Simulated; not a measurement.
# C2H5O2Si radical: single points with varied inputs

How do the results and run time of C2H5O2Si radical respond when the settings are drawn wide?

The runs use an electronic-structure code, Gaussian basis; the settings change from run to run.

## (1) The geometry

The structure was relaxed beforehand with PBE0-D4 in a triple-zeta def2 set.

SMILES `[CH]=C[SiH](O)O`, 10 atoms, charge 0, spin multiplicity 2.

Atoms are counted from 1 here; the program's logs count them from 0.

Bond lengths: C1–C2 1.301 Å, C1–H6 1.082 Å, C2–Si3 1.873 Å, C2–H7 1.098 Å, Si3–O4 1.639 Å, Si3–O5 1.637 Å, Si3–H8 1.477 Å, O4–H9 0.960 Å, O5–H10 0.959 Å. Angles: C2–C1–H6 140.7°, C1–C2–Si3 121.7°, C1–C2–H7 119.9°, Si3–C2–H7 118.3°, C2–Si3–O4 108.0°, C2–Si3–O5 111.2°, C2–Si3–H8 111.1°, O4–Si3–O5 111.5°, O4–Si3–H8 111.2°, O5–Si3–H8 103.9°, Si3–O4–H9 115.4°, Si3–O5–H10 117.6°.

Geometry (Å):

```
C    -1.6516    0.5858   -0.6848
C    -0.7446   -0.3466   -0.7182
Si    0.6103   -0.4488    0.5714
O     0.4512    0.8364    1.5755
O     2.0906   -0.4848   -0.1265
H    -2.5238    0.9254   -1.2273
H    -0.7622   -1.0998   -1.5166
H     0.5386   -1.7212    1.3178
H    -0.3058    1.4017    1.4052
H     2.3803    0.3008   -0.5935
```

## (2) wB97X-V/def2-TZVP

This run has multiplicity 4, the search for lower states set to full.

in.yaml reads:

```yaml
crystal:
  periodic: [false, false, false]
  atoms:
    - {symbol: C, position_ang: [-1.651625, 0.585835, -0.684848]}
    - {symbol: C, position_ang: [-0.744606, -0.346567, -0.718199]}
    - {symbol: Si, position_ang: [0.610345, -0.448812, 0.571397]}
    - {symbol: O, position_ang: [0.451214, 0.836370, 1.575495]}
    - {symbol: O, position_ang: [2.090602, -0.484768, -0.126546]}
    - {symbol: H, position_ang: [-2.523762, 0.925360, -1.227323]}
    - {symbol: H, position_ang: [-0.762186, -1.099809, -1.516591]}
    - {symbol: H, position_ang: [0.538574, -1.721248, 1.317814]}
    - {symbol: H, position_ang: [-0.305766, 1.401659, 1.405186]}
    - {symbol: H, position_ang: [2.380309, 0.300780, -0.593485]}
basis:
  gaussian: {orbitals: def2-TZVP}
magnetization: {spin_polarized: true, initial_magnetization: 3}
hamiltonian: {xc: {name: wB97X-V}}
scf: {lower_state_search: full}
```

Launch:

```sh
> dft run in.yaml --threads 4 --pin off --events-out ev --progress --plain --max-ram 10444MiB
```

The program printed, cut to the lines that bear on the results:

```text
Functional definition: wB97X-V
  name "wB97X-V"
  cite "Mardirossian & Head-Gordon, Phys. Chem. Chem. Phys. 16, 9904 (2014) doi:10.1039/C3CP54374A"
  cite "Becke, J. Chem. Phys. 107, 8554 (1997) doi:10.1063/1.475007"
  cite "Vydrov & Van Voorhis, J. Chem. Phys. 133, 244103 (2010) doi:10.1063/1.3521275"
[...]
      + integral(e_c_pw_opposite_spin*poly(b97_u_opposite, cos0, cos1)) + vv10(b, c)
1134 factors; their error is unknown
289 factors; integrals over basis functions are off by at most 9.5e-6 eV
[...]
mean field -14122.17343301 eV, -518.9803013101 hartree, gradient 8.7e-5 eV, S^2 3.756933; 6 other end points of the search recorded, 0 dependent functions left out
reference -14122.17343177 eV, -518.9803012647 hartree; 25, 22 occupied and 166, 169 virtual orbitals, 1134 factors
Total energy: -14122.17343177 eV, -518.9803012647 hartree
```

It took 24 s on 4 threads of Intel Xeon Platinum 8488C, shared host; peak memory 0.81 GiB.

⟨S²⟩ 3.757.

## (3) wPBEh/def2-TZVPD

Options: finite nuclei.

in.yaml: that of step 2 with these lines changed.

```diff
@@ -14,5 +14,5 @@
 basis:
-  gaussian: {orbitals: def2-TZVP}
-magnetization: {spin_polarized: true, initial_magnetization: 3}
-hamiltonian: {xc: {name: wB97X-V}}
-scf: {lower_state_search: full}
+  gaussian: {orbitals: def2-TZVPD, nuclear_model: gaussian}
+magnetization: {spin_polarized: true, initial_magnetization: 1}
+hamiltonian: {xc: {name: wPBEh}}
+output: {forces: true}
```

The command is unchanged.

The program printed, cut to the lines that bear on the results:

```text
Functional definition: wPBEh
  name "wPBEh"
  cite "Heyd, Scuseria & Ernzerhof, J. Chem. Phys. 118, 8207 (2003) doi:10.1063/1.1564060"
  cite "Krukau, Vydrov, Izmaylov & Scuseria, J. Chem. Phys. 125, 224106 (2006) doi:10.1063/1.2404663"
  cite "Heyd & Scuseria, J. Chem. Phys. 120, 7274 (2004) doi:10.1063/1.1668634"
  cite "Ernzerhof & Perdew, J. Chem. Phys. 109, 3313 (1998) doi:10.1063/1.476928"
  cite "Perdew, Burke & Ernzerhof, Phys. Rev. Lett. 77, 3865 (1996) doi:10.1103/PhysRevLett.77.3865"
  parent pbe
[...]
1267 factors; their error is unknown
155 factors; integrals over basis functions are off by at most 4.9e-7 eV
[...]
mean field -14120.79822782 eV, -518.9297634516 hartree, gradient 4.6e-5 eV, S^2 0.762351; 0 other end points of the search recorded, 0 dependent functions left out
[...]
Atom 0 at    -1.651625     0.585835    -0.684848 Å, force    -0.014232    -0.015290    -0.019174 eV/Å
Atom 1 at    -0.744606    -0.346567    -0.718199 Å, force    -0.003167     0.010995     0.003069 eV/Å
Atom 2 at     0.610345    -0.448812     0.571397 Å, force    -0.057268    -0.067445    -0.009099 eV/Å
Atom 3 at     0.451214     0.836370     1.575495 Å, force     0.007369     0.018403     0.025169 eV/Å
Atom 4 at     2.090602    -0.484768    -0.126546 Å, force     0.037573     0.009304    -0.004604 eV/Å
Atom 5 at    -2.523762     0.925360    -1.227323 Å, force     0.007491     0.002789     0.006432 eV/Å
Atom 6 at    -0.762186    -1.099809    -1.516591 Å, force    -0.002934     0.002679     0.002725 eV/Å
Atom 7 at     0.538574    -1.721248     1.317814 Å, force     0.006780     0.012130    -0.000320 eV/Å
Atom 8 at    -0.305766     1.401659     1.405186 Å, force    -0.007041     0.022840     0.011813 eV/Å
Atom 9 at     2.380309     0.300780    -0.593485 Å, force     0.025429     0.003594    -0.016012 eV/Å
Dipole moment:    -0.333318     0.227695    -0.402148 e Å
```

It took 5.5 s on 4 threads of Intel Xeon Platinum 8488C, shared host; peak memory 0.85 GiB.

Largest force 0.089 eV/Å, dipole 2.74 D, ⟨S²⟩ 0.762.

## (4) wB97X-V/ANO-RCC-VTZP

Options: atoms shaken by 0.03 Å, the search for lower states set to off.

in.yaml reads:

```yaml
crystal:
  periodic: [false, false, false]
  atoms:
    - {symbol: C, position_ang: [-1.693410, 0.565656, -0.682999]}
    - {symbol: C, position_ang: [-0.772151, -0.340985, -0.748328]}
    - {symbol: Si, position_ang: [0.617482, -0.443346, 0.558201]}
    - {symbol: O, position_ang: [0.468217, 0.851351, 1.567327]}
    - {symbol: O, position_ang: [2.082759, -0.461878, -0.130328]}
    - {symbol: H, position_ang: [-2.556593, 0.943590, -1.211301]}
    - {symbol: H, position_ang: [-0.753286, -1.067505, -1.527894]}
    - {symbol: H, position_ang: [0.510801, -1.641798, 1.339403]}
    - {symbol: H, position_ang: [-0.319974, 1.403918, 1.419012]}
    - {symbol: H, position_ang: [2.389859, 0.346358, -0.612520]}
basis:
  gaussian: {orbitals: ANO-RCC-VTZP}
magnetization: {spin_polarized: true, initial_magnetization: 1}
hamiltonian: {xc: {name: wB97X-V}}
scf: {lower_state_search: off}
```

Same command.

The program printed, cut to the lines that bear on the results:

```text
Functional definition: wB97X-V
  name "wB97X-V"
  cite "Mardirossian & Head-Gordon, Phys. Chem. Chem. Phys. 16, 9904 (2014) doi:10.1039/C3CP54374A"
  cite "Becke, J. Chem. Phys. 107, 8554 (1997) doi:10.1063/1.475007"
  cite "Vydrov & Van Voorhis, J. Chem. Phys. 133, 244103 (2010) doi:10.1063/1.3521275"
[...]
      + integral(e_c_pw_opposite_spin*poly(b97_u_opposite, cos0, cos1)) + vv10(b, c)
[...]
1483 factors; their error is unknown
413 factors; integrals over basis functions are off by at most 9.7e-6 eV
[...]
mean field -14147.26121525 eV, -519.9022603023 hartree, gradient 5.8e-6 eV, S^2 0.758556; 0 other end points of the search recorded, 0 dependent functions left out
reference -14147.26121266 eV, -519.9022602071 hartree; 24, 23 occupied and 200, 201 virtual orbitals, 1483 factors
Total energy: -14147.26121266 eV, -519.9022602071 hartree
Relativity: scalar
Checks for a lower state left out: stability, starts, cluster_reference, orbital_swaps, neighbouring_geometries, increment
```

Run time: 10 s. Hardware: 4 threads of Intel Xeon Platinum 8488C, shared host; peak memory 0.99 GiB.

⟨S²⟩ 0.759.

## (5) wB97M-V/cc-pVDZ

in.yaml reads:

```yaml
crystal:
  periodic: [false, false, false]
  atoms:
    - {symbol: C, position_ang: [-1.651625, 0.585835, -0.684848]}
    - {symbol: C, position_ang: [-0.744606, -0.346567, -0.718199]}
    - {symbol: Si, position_ang: [0.610345, -0.448812, 0.571397]}
    - {symbol: O, position_ang: [0.451214, 0.836370, 1.575495]}
    - {symbol: O, position_ang: [2.090602, -0.484768, -0.126546]}
    - {symbol: H, position_ang: [-2.523762, 0.925360, -1.227323]}
    - {symbol: H, position_ang: [-0.762186, -1.099809, -1.516591]}
    - {symbol: H, position_ang: [0.538574, -1.721248, 1.317814]}
    - {symbol: H, position_ang: [-0.305766, 1.401659, 1.405186]}
    - {symbol: H, position_ang: [2.380309, 0.300780, -0.593485]}
basis:
  gaussian: {orbitals: cc-pVDZ}
magnetization: {spin_polarized: true, initial_magnetization: 1}
hamiltonian: {xc: {name: wB97M-V}}
output: {forces: true}
```

Same command.

The program printed:

```text
Functional definition: wB97M-V
  name "wB97M-V"
  cite "Mardirossian & Head-Gordon, J. Chem. Phys. 144, 214110 (2016) doi:10.1063/1.4952647"
  cite "Becke, J. Chem. Phys. 107, 8554 (1997) doi:10.1063/1.475007"
  cite "Vydrov & Van Voorhis, J. Chem. Phys. 133, 244103 (2010) doi:10.1063/1.3521275"
  # Of w^i u^j: cxij and so on, Table III.
  parameter omega = 0.3/bohr
  parameter cx = 0.15
  parameter cx01 = 1.007
  parameter cx10 = 0.259
  parameter css00 = 0.443
  parameter css04 = -1.437
  parameter css10 = -4.535
  parameter css20 = -3.390
  parameter css43 = 4.278
  parameter cos00 = 1.000
  parameter cos10 = 1.358
  parameter cos20 = 2.924
  parameter cos21 = -8.812
  parameter cos60 = -1.390
  parameter cos61 = 9.142
  parameter b = 6.0
  parameter c = 0.01
  gx(w, u) = 1 - cx + cx01*u + cx10*w
  gss(w, u) = css00 + css04*u^4 + css10*w + css20*w^2 + css43*w^4*u^3
  gos(w, u) = cos00 + cos10*w + (cos20 + cos21*u)*w^2 + (cos60 + cos61*u)*w^6
  exchange = spin_sum(e_x_unif_sr(omega)*gx(b97_w, b97_u_x)) + cx*exact_x_sr(omega) + exact_x_lr(omega)
  correlation = spin_sum(e_c_pw_mod_same_spin*gss(b97_w, b97_u_same))
      + integral(e_c_pw_mod_opposite_spin*gos(b97_w_opposite, b97_u_opposite)) + vv10(b, c)
919 factors; integrals over basis functions are off by at most 1.2e-3 eV
291 factors; integrals over basis functions are off by at most 6.4e-6 eV
mean field evaluation 1: about -14117.2399 eV, gradient 4.2e1 eV
mean field evaluation 2: about -14118.1033 eV, gradient 4.1e1 eV
mean field evaluation 4: about -14123.7838 eV, gradient 1.2e0 eV
mean field evaluation 8: about -14123.9496 eV, gradient 1.2e-1 eV
mean field evaluation 16: about -14123.9504 eV, gradient 2.7e-3 eV
mean field -14123.95039647 eV, -519.0456035130 hartree, gradient 5.5e-5 eV, S^2 0.761057; 0 other end points of the search recorded, 0 dependent functions left out
the calculation of the forces begins
reference -14123.95043762 eV, -519.0456050251 hartree; 24, 23 occupied and 75, 76 virtual orbitals, 919 factors
Total energy: -14123.95043762 eV, -519.0456050251 hartree
Atom 0 at    -1.651625     0.585835    -0.684848 Å, force    -0.138027     0.374273     0.227112 eV/Å
Atom 1 at    -0.744606    -0.346567    -0.718199 Å, force     0.229785    -0.270103    -0.016398 eV/Å
Atom 2 at     0.610345    -0.448812     0.571397 Å, force    -0.813357    -0.847826    -0.070372 eV/Å
Atom 3 at     0.451214     0.836370     1.575495 Å, force     0.119301     0.830105     0.849547 eV/Å
Atom 4 at     2.090602    -0.484768    -0.126546 Å, force     1.076933    -0.342955    -0.364358 eV/Å
Atom 5 at    -2.523762     0.925360    -1.227323 Å, force    -0.276719     0.099052    -0.180730 eV/Å
Atom 6 at    -0.762186    -1.099809    -1.516591 Å, force    -0.017693    -0.201746    -0.225008 eV/Å
Atom 7 at     0.538574    -1.721248     1.317814 Å, force     0.012712    -0.084591     0.016303 eV/Å
Atom 8 at    -0.305766     1.401659     1.405186 Å, force    -0.254082     0.168128    -0.080471 eV/Å
Atom 9 at     2.380309     0.300780    -0.593485 Å, force     0.061147     0.275661    -0.155623 eV/Å
Dipole moment:    -0.312775     0.278160    -0.400975 e Å
```

Wall time 4.5 s (4 threads of Intel Xeon Platinum 8488C, shared host); peak memory 0.47 GiB.

Largest force 1.194 eV/Å, dipole 2.78 D, ⟨S²⟩ 0.761.

[end of part 1 of 2]
